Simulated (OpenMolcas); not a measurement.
# Er³⁺ among point charges: CASSCF levels and susceptibility

How does a field of 12 point charges split the states of Er³⁺, and what χT follows?

The numbers are computed with OpenMolcas 26.06 (state-averaged CASSCF, spin-orbit coupling by RASSI with atomic mean-field integrals), except any that are marked as measured or tabulated.

### 1 What is computed

| Item | Value |
| --- | --- |
| Species | Er³⁺ (erbium, Z = 68, 65 electrons) |
| Basis | ANO-RCC-VTZP [8s7p5d3f2g1h], 104 functions |
| Scalar Hamiltonian | DKH2, point nucleus |
| Inactive shells | 1s 2s 2p 3s 3p 3d 4s 4p 4d 5s 5p |
| Active space | 11 electrons in 7 orbitals (4f) |
| Some configurations of this space | 4f¹¹ |
| Orbitals | optimised for the highest spin of each parity, averaged over all roots |

The outer shells:

4f11
```
4f [↑↓][↑↓][↑↓][↑↓][↑ ][↑ ][↑ ]
```

The ion sits among 12 point charges of -1 e arranged as a cuboctahedron (Oh), 2.93 Å from the ion.

Each step is its own input file, run in one work folder so that later steps find the files of earlier ones. Labels, J, g values, rates, χT and fits are worked out afterwards by a script from the matrices that RASSI stores. The input lists half of the charges; inversion (Group=XYZ) makes the rest.

### 2 One- and two-electron integrals

File a.inp:

```
&GATEWAY
Coord
1

Er 0.0 0.0 0.0
Basis=ANO-RCC-VTZP
Group=XYZ
NoMove
AngMom=0.0 0.0 0.0
AMFI
XField
6 Angstrom 0
2.071823 2.071823 0.000000 -1.000000
2.071823 -2.071823 0.000000 -1.000000
0.000000 2.071823 2.071823 -1.000000
0.000000 2.071823 -2.071823 -1.000000
2.071823 0.000000 2.071823 -1.000000
2.071823 0.000000 -2.071823 -1.000000
&SEWARD
```

Started as:

```console
$ OMP_NUM_THREADS=1 MOLCAS_MEM=2252 MOLCAS_PROJECT=a pymolcas a.inp > a.log
```

The log of the run:

```text
Basis set label: ER.ANO-RCC...8S7P5D3F2G1H.

      Electronic valence basis set:
      ------------------
      Associated Effective Charge  68.000000 au
      Associated Actual Charge     68.000000 au
      Nuclear Model: Point charge

      Shell  nPrim  nBasis  Cartesian Spherical Contaminant
         s      25       8        X
         p      22       7        X
         d      15       5                 X
         f      11       3                 X
         g       4       2                 X
         h       2       1                 X
                  Relativistic Douglas-Kroll-Hess integrals:
                    - DKH order of Hamiltonian: 2
                    - DKH order of Properties : 0
                  Atomic mean-field integrals
```

### 3 Reference wave functions, quartets of odd parity, 35 roots

File a.inp:

```
&RASSCF
FileOrb=start.orb
Symmetry=2
Spin=4
nActEl=11 0 0
Inactive=15 12
Ras2=0 7
CIRoot=35 35 1
SDav=35
CIMx=300
Iter=120 100
PrWF=0.3
OrbListing=Nothing
MaxOrb=0
>>> COPY $Project.JobIph JOB001
```

Started as:

```console
$ OMP_NUM_THREADS=1 MOLCAS_MEM=2252 MOLCAS_PROJECT=a pymolcas a.inp > a.log
```

start.orb holds the contracted functions of the basis, ordered by shell, or the orbitals of the step before.

The log of the run (excerpt; [...] marks lines left out):

```text
[...]
      Number of active orbitals                  7
[...]
      Spin quantum number                      1.5
[...]
      Active orbitals                            0   7
[...]
      Number of CSFs                            35
      Number of root(s) required                35
[...]
      Convergence after 11 iterations
[...]
      Natural orbitals and occupation numbers for root  1
      sym 2:   2.000000   1.834456   1.165544   1.834456   1.165544   1.165544   1.834456
      Natural orbitals and occupation numbers for root  2
      sym 2:   1.966136   1.776328   1.238291   1.603792   1.528307   1.400579   1.486568
      Natural orbitals and occupation numbers for root  3
      sym 2:   1.769888   1.521282   1.401562   1.967463   1.493332   1.244934   1.601538
::    RASSCF root number  1 Total energy: -13079.46172113
::    RASSCF root number  2 Total energy: -13079.46167045
::    RASSCF root number  3 Total energy: -13079.46167045
[...]
::    RASSCF root number 27 Total energy: -13079.33049471
::    RASSCF root number 28 Total energy: -13079.33049471
::    RASSCF root number 29 Total energy: -13079.33049471
::    RASSCF root number 30 Total energy: -13079.33038071
```

### 4 Reference wave functions, doublets of odd parity, 112 roots

File a.inp:

```
&RASSCF
FileOrb=start.orb
Symmetry=2
Spin=2
nActEl=11 0 0
Inactive=15 12
Ras2=0 7
CIRoot=112 112 1
SDav=112
CIMx=300
Iter=120 100
PrWF=0.3
OrbListing=Nothing
MaxOrb=0
CIOnly
>>> COPY $Project.JobIph JOB002
```

The log of the run (excerpt; [...] marks lines left out):

```text
[...]
      Number of active orbitals                  7
[...]
      Spin quantum number                      0.5
[...]
      Active orbitals                            0   7
[...]
      Number of CSFs                           112
      Number of root(s) required               112
[...]
      Natural orbitals and occupation numbers for root  1
      sym 2:   1.591786   1.547456   1.598783   1.588149   1.528551   1.578769   1.566507
      Natural orbitals and occupation numbers for root  2
      sym 2:   1.528535   1.591409   1.545167   1.589846   1.571301   1.576907   1.596837
      Natural orbitals and occupation numbers for root  3
      sym 2:   1.597265   1.587045   1.576471   1.528047   1.593721   1.546495   1.570956
::    RASSCF root number  1 Total energy: -13079.37956924
::    RASSCF root number  2 Total energy: -13079.37956924
::    RASSCF root number  3 Total energy: -13079.37956924
[...]
::    RASSCF root number 27 Total energy: -13079.33780416
::    RASSCF root number 28 Total energy: -13079.33778320
::    RASSCF root number 29 Total energy: -13079.33778320
::    RASSCF root number 30 Total energy: -13079.33778320
```

CIOnly: the orbitals of an earlier block are kept, and only the CI is solved.

### 5 State interaction with spin-orbit coupling

File a.inp:

```
&RASSI
NrOfJobIphs=2 30 56
1 2 3 4 5 6 7 8 9 10 11 12 13 14 15 16 17 18 19 20 21 22 23 24 25 26 27
28 29 30
1 2 3 4 5 6 7 8 9 10 11 12 13 14 15 16 17 18 19 20 21 22 23 24 25 26 27
28 29 30 31 32 33 34 35 36 37 38 39 40 41 42 43 44 45 46 47 48 49 50 51
52 53 54 55 56
IphNames
JOB001
JOB002
EJob
SpinOrbit
DIPRint=1.0
SOCoupling=1000.0
Subsets=2
Property=9
'ANGMOM' 1 'ANGMOM' 2 'ANGMOM' 3 'MLTPL  1' 1 'MLTPL  1' 2 'MLTPL  1' 3
'AMFI' 1 'AMFI' 2 'AMFI' 3
SOProperty=3
'ANGMOM' 1 'ANGMOM' 2 'ANGMOM' 3
```

Started as:

```console
$ OMP_NUM_THREADS=1 MOLCAS_MEM=2252 MOLCAS_PROJECT=a pymolcas a.inp > a.log
```

The log of the run:

```text
SPIN-FREE ENERGIES:
  (Shifted by EMIN (a.u.) =     -13079.4617211293)

 SF State       Relative EMIN(au)   Rel lowest level(eV)    D:o, cm**(-1)      L_eff

     1             0.0000000000        0.0000000000              0.0000         6.0
     2             0.0000506828        0.0013791491             11.1236         6.0
     3             0.0000506828        0.0013791491             11.1236         6.0
     4             0.0000506828        0.0013791491             11.1236         6.0
     5             0.0000935557        0.0025457803             20.5331         6.0
     6             0.0000935557        0.0025457803             20.5331         6.0
     7             0.0001699634        0.0046249384             37.3026         6.0
     8             0.0001699634        0.0046249384             37.3026         6.0
     9             0.0001699634        0.0046249384             37.3026         6.0
    10             0.0001807548        0.0049185885             39.6711         6.0
    11             0.0002017496        0.0054898862             44.2789         6.0
    12             0.0002017496        0.0054898862             44.2789         6.0
    13             0.0002017496        0.0054898862             44.2789         6.0
    31             0.0821518888        2.2354667760          18030.2555         5.0
    32             0.0821518888        2.2354667760          18030.2555         5.0
    33             0.0821518888        2.2354667760          18030.2555         5.0
    34             0.0821572666        2.2356131148          18031.4358         5.0
    35             0.0821572666        2.2356131148          18031.4358         5.0
    36             0.0821587437        2.2356533073          18031.7600         5.0
    37             0.0821587437        2.2356533073          18031.7600         5.0
    38             0.0821587437        2.2356533073          18031.7600         5.0
    39             0.0821754325        2.2361074343          18035.4228         5.0
    40             0.0821754325        2.2361074343          18035.4228         5.0
    41             0.0821754325        2.2361074343          18035.4228         5.0
    14             0.0834519161        2.2708423217          18315.5785         3.0
    15             0.0834519161        2.2708423217          18315.5785         3.0
    16             0.0834519161        2.2708423217          18315.5785         3.0
    17             0.0835147781        2.2725528838          18329.3751         0.0
    18             0.0835527983        2.2735874666          18337.7196         3.0
    19             0.0835527983        2.2735874666          18337.7196         3.0
    20             0.0835527983        2.2735874666          18337.7196         3.0
    21             0.0835923954        2.2746649578          18346.4102         3.0
    42             0.1093301779        2.9750256986          23995.2005         4.0
    43             0.1093301779        2.9750256986          23995.2005         4.0
    44             0.1093301779        2.9750256986          23995.2005         4.0
    45             0.1093606934        2.9758560669          24001.8979         4.0
    46             0.1093606934        2.9758560669          24001.8979         4.0
    47             0.1093682698        2.9760622324          24003.5607         4.0
    48             0.1093682698        2.9760622324          24003.5607         4.0
    49             0.1093682698        2.9760622324          24003.5607         4.0
Eigenvalues of complex Hamiltonian:
   -----------------------------------
  (Shifted by EMIN (a.u.) =     -13079.4617211293)

 SO State       Relative EMIN(au)   Rel lowest level(eV)    D:o, cm**(-1)     J-value

     1            -0.0365222293        0.0000000000              0.0000         5.7
     2            -0.0365222293        0.0000000001              0.0000         5.4
     3            -0.0365222293        0.0000000000              0.0000         6.8
     4            -0.0365222293        0.0000000000              0.0000         6.2
     5            -0.0364927933        0.0008009953              6.4605         6.0
     6            -0.0364927933        0.0008009953              6.4605         6.0
     7            -0.0364210057        0.0027544355             22.2160         6.2
     8            -0.0364210057        0.0027544356             22.2160         5.8
     9            -0.0364210057        0.0027544355             22.2160         6.2
    10            -0.0364210057        0.0027544356             22.2160         5.8
    11            -0.0363965433        0.0034200914             27.5849         5.3
    12            -0.0363965433        0.0034200914             27.5849         5.3
    13            -0.0363965433        0.0034200915             27.5849         6.7
    14            -0.0363965433        0.0034200915             27.5849         6.7
    15            -0.0363853218        0.0037254445             30.0477         6.0
    16            -0.0363853218        0.0037254445             30.0477         6.0
    17            -0.0065772563        0.8148442283           6572.1619         5.2
    18            -0.0065772563        0.8148442283           6572.1619         5.2
    19            -0.0065673189        0.8151146372           6574.3429         6.0
    20            -0.0065673189        0.8151146372           6574.3429         4.5
    21            -0.0065673189        0.8151146372           6574.3429         4.3
    22            -0.0065673189        0.8151146372           6574.3429         5.9
    23            -0.0065073950        0.8167452491           6587.4947         5.0
    24            -0.0065073950        0.8167452491           6587.4947         5.0
    25            -0.0065073950        0.8167452490           6587.4947         5.4
    26            -0.0065073950        0.8167452490           6587.4947         5.4
    27            -0.0065057995        0.8167886664           6587.8449         5.2
    28            -0.0065057995        0.8167886664           6587.8449         5.2
    29            -0.0064961115        0.8170522895           6589.9711         5.2
    30            -0.0064961115        0.8170522895           6589.9711         5.2
    31             0.0119784663        1.3197711623          10644.6723         4.4
    32             0.0119784663        1.3197711623          10644.6723         4.4
    33             0.0119820297        1.3198681265          10645.4544         4.7
    34             0.0119820297        1.3198681265          10645.4544         4.0
    35             0.0119820297        1.3198681265          10645.4544         4.9
    36             0.0119820297        1.3198681265          10645.4544         3.8
    37             0.0120206832        1.3209199420          10653.9378         3.7
    38             0.0120206832        1.3209199420          10653.9378         3.7
    39             0.0120206832        1.3209199421          10653.9378         5.0
    40             0.0120206832        1.3209199421          10653.9378         5.0
    41             0.0120251743        1.3210421514          10654.9235         4.4
Weights of the five most important spin-orbit-free states for each spin-orbit state.

 SO State  Total energy (au)           Spin-free states, spin, and weights
 -------------------------------------------------------------------------------------------------------
    1        -0.036522       1 1.5  0.2844    3 1.5  0.2220    4 1.5  0.1599    2 1.5  0.0965    5 1.5  0.0899
    2        -0.036522       1 1.5  0.2844    3 1.5  0.2527    4 1.5  0.1952    5 1.5  0.0899    6 1.5  0.0899
    3        -0.036522       1 1.5  0.2844    2 1.5  0.2581    4 1.5  0.1765    6 1.5  0.0899    5 1.5  0.0899
    4        -0.036522       1 1.5  0.2844    2 1.5  0.2527    3 1.5  0.1194    4 1.5  0.1062    6 1.5  0.0899
    5        -0.036493       6 1.5  0.2481    5 1.5  0.2481    3 1.5  0.1462    4 1.5  0.1462    2 1.5  0.1462
    6        -0.036493       6 1.5  0.2481    5 1.5  0.2481    3 1.5  0.1462    4 1.5  0.1462    2 1.5  0.1462
    7        -0.036421       7 1.5  0.2635   12 1.5  0.1056    2 1.5  0.1013   11 1.5  0.0854    9 1.5  0.0815
    8        -0.036421       8 1.5  0.2095    9 1.5  0.1893    3 1.5  0.1174   13 1.5  0.1010   11 1.5  0.0942
    9        -0.036421       7 1.5  0.2682   12 1.5  0.0965   11 1.5  0.0949    2 1.5  0.0947    4 1.5  0.0889
   10        -0.036421       8 1.5  0.2018    9 1.5  0.2017    3 1.5  0.1198   13 1.5  0.1017   11 1.5  0.0849
   11        -0.036397      10 1.5  0.2616    7 1.5  0.2604   11 1.5  0.1114   12 1.5  0.0956    8 1.5  0.0889
   12        -0.036397      10 1.5  0.2616    7 1.5  0.2604   11 1.5  0.1114   12 1.5  0.0956    8 1.5  0.0889
```

Time for these steps: 24 s (1 thread, shared host).

States without spin-orbit coupling:

```tsv
state	degeneracy	E (cm-1)	free-ion L (%)
4A2	1	0	I (100)
4T2	3	11	I (100)
4E	2	21	I (100)
4T1	3	37	I (100)
4A1	1	40	I (100)
4T2	3	44	I (100)
2T1	3	18030	H (100)
doublet	5	18032	H (100)
2T1	3	18035	H (100)
4T1	3	18316	F (100)
4A1	1	18329	S (100)
4T2	3	18338	F (100)
4A2	1	18346	F (100)
2T2	3	23995	G (100)
2E	2	24002	G (100)
2T1	3	24004	G (100)
2A1	1	24006	G (100)
2T1	3	27179	K (100)
2T2	3	27180	K (100)
2A2	1	27197	K (100)
2T2	3	27201	K (100)
2E	2	27204	K (100)
2T1	3	27209	K (100)
4T2	3	28765	G (100)
```

With spin-orbit coupling:

```
E (cm-1)  Degeneracy  Label  2S+1     J  abs mJ (%)               g
     0.0           4     Γ8     4  7.50   15/2 (31)                
     6.5           2     Γ6     4  7.50    1/2 (52)  5.99 5.99 5.99
    22.2           4     Γ8     4  7.50    9/2 (34)                
    27.6           4     Γ8     4  7.50   11/2 (46)                
    30.0           2     Γ7     4  7.50   13/2 (40)  6.78 6.78 6.78
    6572           2     Γ7     4  6.50    3/2 (37)  5.10 5.10 5.10
    6574           4     Γ8     4  6.50    1/2 (40)                
    6587           4     Γ8     4  6.50    7/2 (31)                
    6588           2     Γ7     4  6.50   11/2 (45)  4.35 4.35 4.35
    6590           2     Γ6     4  6.50    9/2 (69)  5.53 5.53 5.53
   10645           2     Γ7     4  5.50    3/2 (46)  3.60 3.60 3.60
   10645           4     Γ8     4  5.50    1/2 (44)                
   10654           4     Γ8     4  5.50    9/2 (42)                
   10655           2     Γ6     4  5.50    7/2 (73)  3.59 3.59 3.59
   13411           4     Γ8     4  4.50    9/2 (31)                
   13422           2     Γ6     4  4.50    1/2 (58)  2.89 2.89 2.89
   13430           4     Γ8     4  4.50    7/2 (48)                
   19111           2     Γ6     4  4.50    1/2 (58)  4.46 4.46 4.46
   19116           4     Γ8     4  4.50    3/2 (40)                
   19123           4     Γ8     4  4.50    7/2 (44)                
   22883           2     Γ6     2  5.50    7/2 (73)  4.03 4.03 4.03
   22885           4     Γ8     2  5.50    5/2 (38)                
   22887           2     Γ7     2  5.50    3/2 (46)  4.03 4.03 4.03
   22892           4     Γ8     2  5.50    1/2 (41)
```

The table of states holds 24 of 34 computed; the rest, higher up, is left out. Principal g values are given for doublets only; a zero marks a field direction without first-order Zeeman splitting.

Powder χT (cm³ K/mol): 8.80 at 2 K, 9.88 at 5 K, 10.61 at 10 K, 11.13 at 20 K, 11.38 at 50 K, 11.42 at 100 K, 11.43 at 150 K, 11.44 at 200 K, 11.44 at 250 K, 11.44 at 300 K.

Stevens parameters of the J = 15/2 multiplet, 30 cm⁻¹ wide (cm⁻¹): B40 = -6.854e-04, B44 = -3.427e-03, B60 = -2.767e-06, B64 = 5.811e-05.

Orbitals of the lowest block (energies include the constant potential of the surroundings):

```tsv
shell	space	energy (hartree)	mean occupation	⟨r²⟩ (bohr²)
1s	inactive	-2118.9728	2.000	0.000535
2s	inactive	-360.1056	2.000	0.00875
2p	inactive	-319.1539	6.000	0.00712
3s	inactive	-82.0059	2.000	0.0577
3p	inactive	-69.2216	6.000	0.0580
3d	inactive	-52.7569	10.000	0.0487
4s	inactive	-16.4145	2.000	0.292
4p	inactive	-12.0917	6.000	0.329
4d	inactive	-6.0897	10.000	0.396
4f	RAS2		11.000	0.710
5s	inactive	-1.2672	2.000	1.77
5p	inactive	-0.1158	6.000	2.37
```

### 6 Outcome

| quantity | value |
| --- | --- |
| method | CASSCF |
| spin-free ground state | 4A2, 1-fold in its orbital part |
| first state of the same spin within the active space | 4T2 at 11.1 cm⁻¹ |
| lowest level | 4-fold Γ8 |
| next level | 6.5 cm⁻¹ |
| χT at 300 K | 11.44 cm³ K/mol |
| effective moment at 300 K | 9.57 μB |

What this shows: The spin-free ground state (4A2) comes to 100 % from free-ion I terms and keeps the highest spin of the shell. The doublets rest on orbitals optimised for another spin in at least one step, which raises them against the optimised states. Not all states of the active space went into the spin-orbit step. High states of lower spin are left out of the spin-orbit mixing, and CASSCF puts spin-flip levels too high. Point charges carry no covalency, so the field is a model and not that of real ligands.

Time and hardware: the OpenMolcas run behind this needed 24 s on one thread (processor not recorded).
